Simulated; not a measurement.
**Lu²⁺ in [Xe] 4f14 6s1: an all-electron calculation**

What are the levels of the lutetium ion Lu2+, how large are its shells, and how does its energy divide?

The numbers are computed with a radial shooting solver on a logarithmic mesh, Libxc functionals (Dirac Kohn-Sham, HCTH/407, spin-unpolarised, spherical densities, finite nucleus), except any that are marked as measured or tabulated.

## (1) The atom as given

```
element            : lutetium (Z = 71)
charge             : +2
electrons          : 69
configuration      : [Xe] 4f14 6s1
nuclear rms radius : 5.37 fm
```

Outer shells as boxes (Hund's rule):

Lu²⁺
```
[Xe] core
4f [↑↓][↑↓][↑↓][↑↓][↑↓][↑↓][↑↓]
6s [↑ ]
```

## (2) Self-consistent calculation

Input:

```text
Z 71
configuration [Xe] 4f14 6s1
relativity Dirac
functional hcth_407
spin unpolarised
j_filling energy
nucleus finite rms 5.37 fm
c 137.035999084
```

On the command line:

```
$ python run_ks.py task.json out
```

The same process makes all the runs of this session.

**Question.** What will this run give?

As calculated:

```
                        quantity                   value
                    total energy     -14587.1487 hartree
exchange-correlation share of it                  2.13 %
                            −T/E                  1.1141
          highest occupied level       6s1/2, -17.483 eV
    most extended occupied level  6s1/2, <r> = 3.10 bohr
 radius at density 0.001 e/bohr³               4.06 bohr
    maxima of the radial density                       4
         ionisation energy, NIST        20.959 (exp.) eV
```

**Reading.** The radial density shows 4 maxima for 6 occupied principal shells; where shells overlap, one shows as a shoulder or not at all. Relativity lifts −T/E to 1.114. Minus the highest eigenvalue, 17.483 eV, is 83 % of the tabulated ionisation energy (20.959 eV); the potential of a semilocal functional falls off too fast, so its top eigenvalue is too shallow. Spin polarisation and multiplet splitting are left out.

**Sources of the measured values.**

NIST reports: ionisation energy of Lu²⁺ 20.9594 eV.

Time and hardware: the run behind this took 0.18 s of wall time on one thread of AMD EPYC 7R43. The host was shared, so the time is rough.
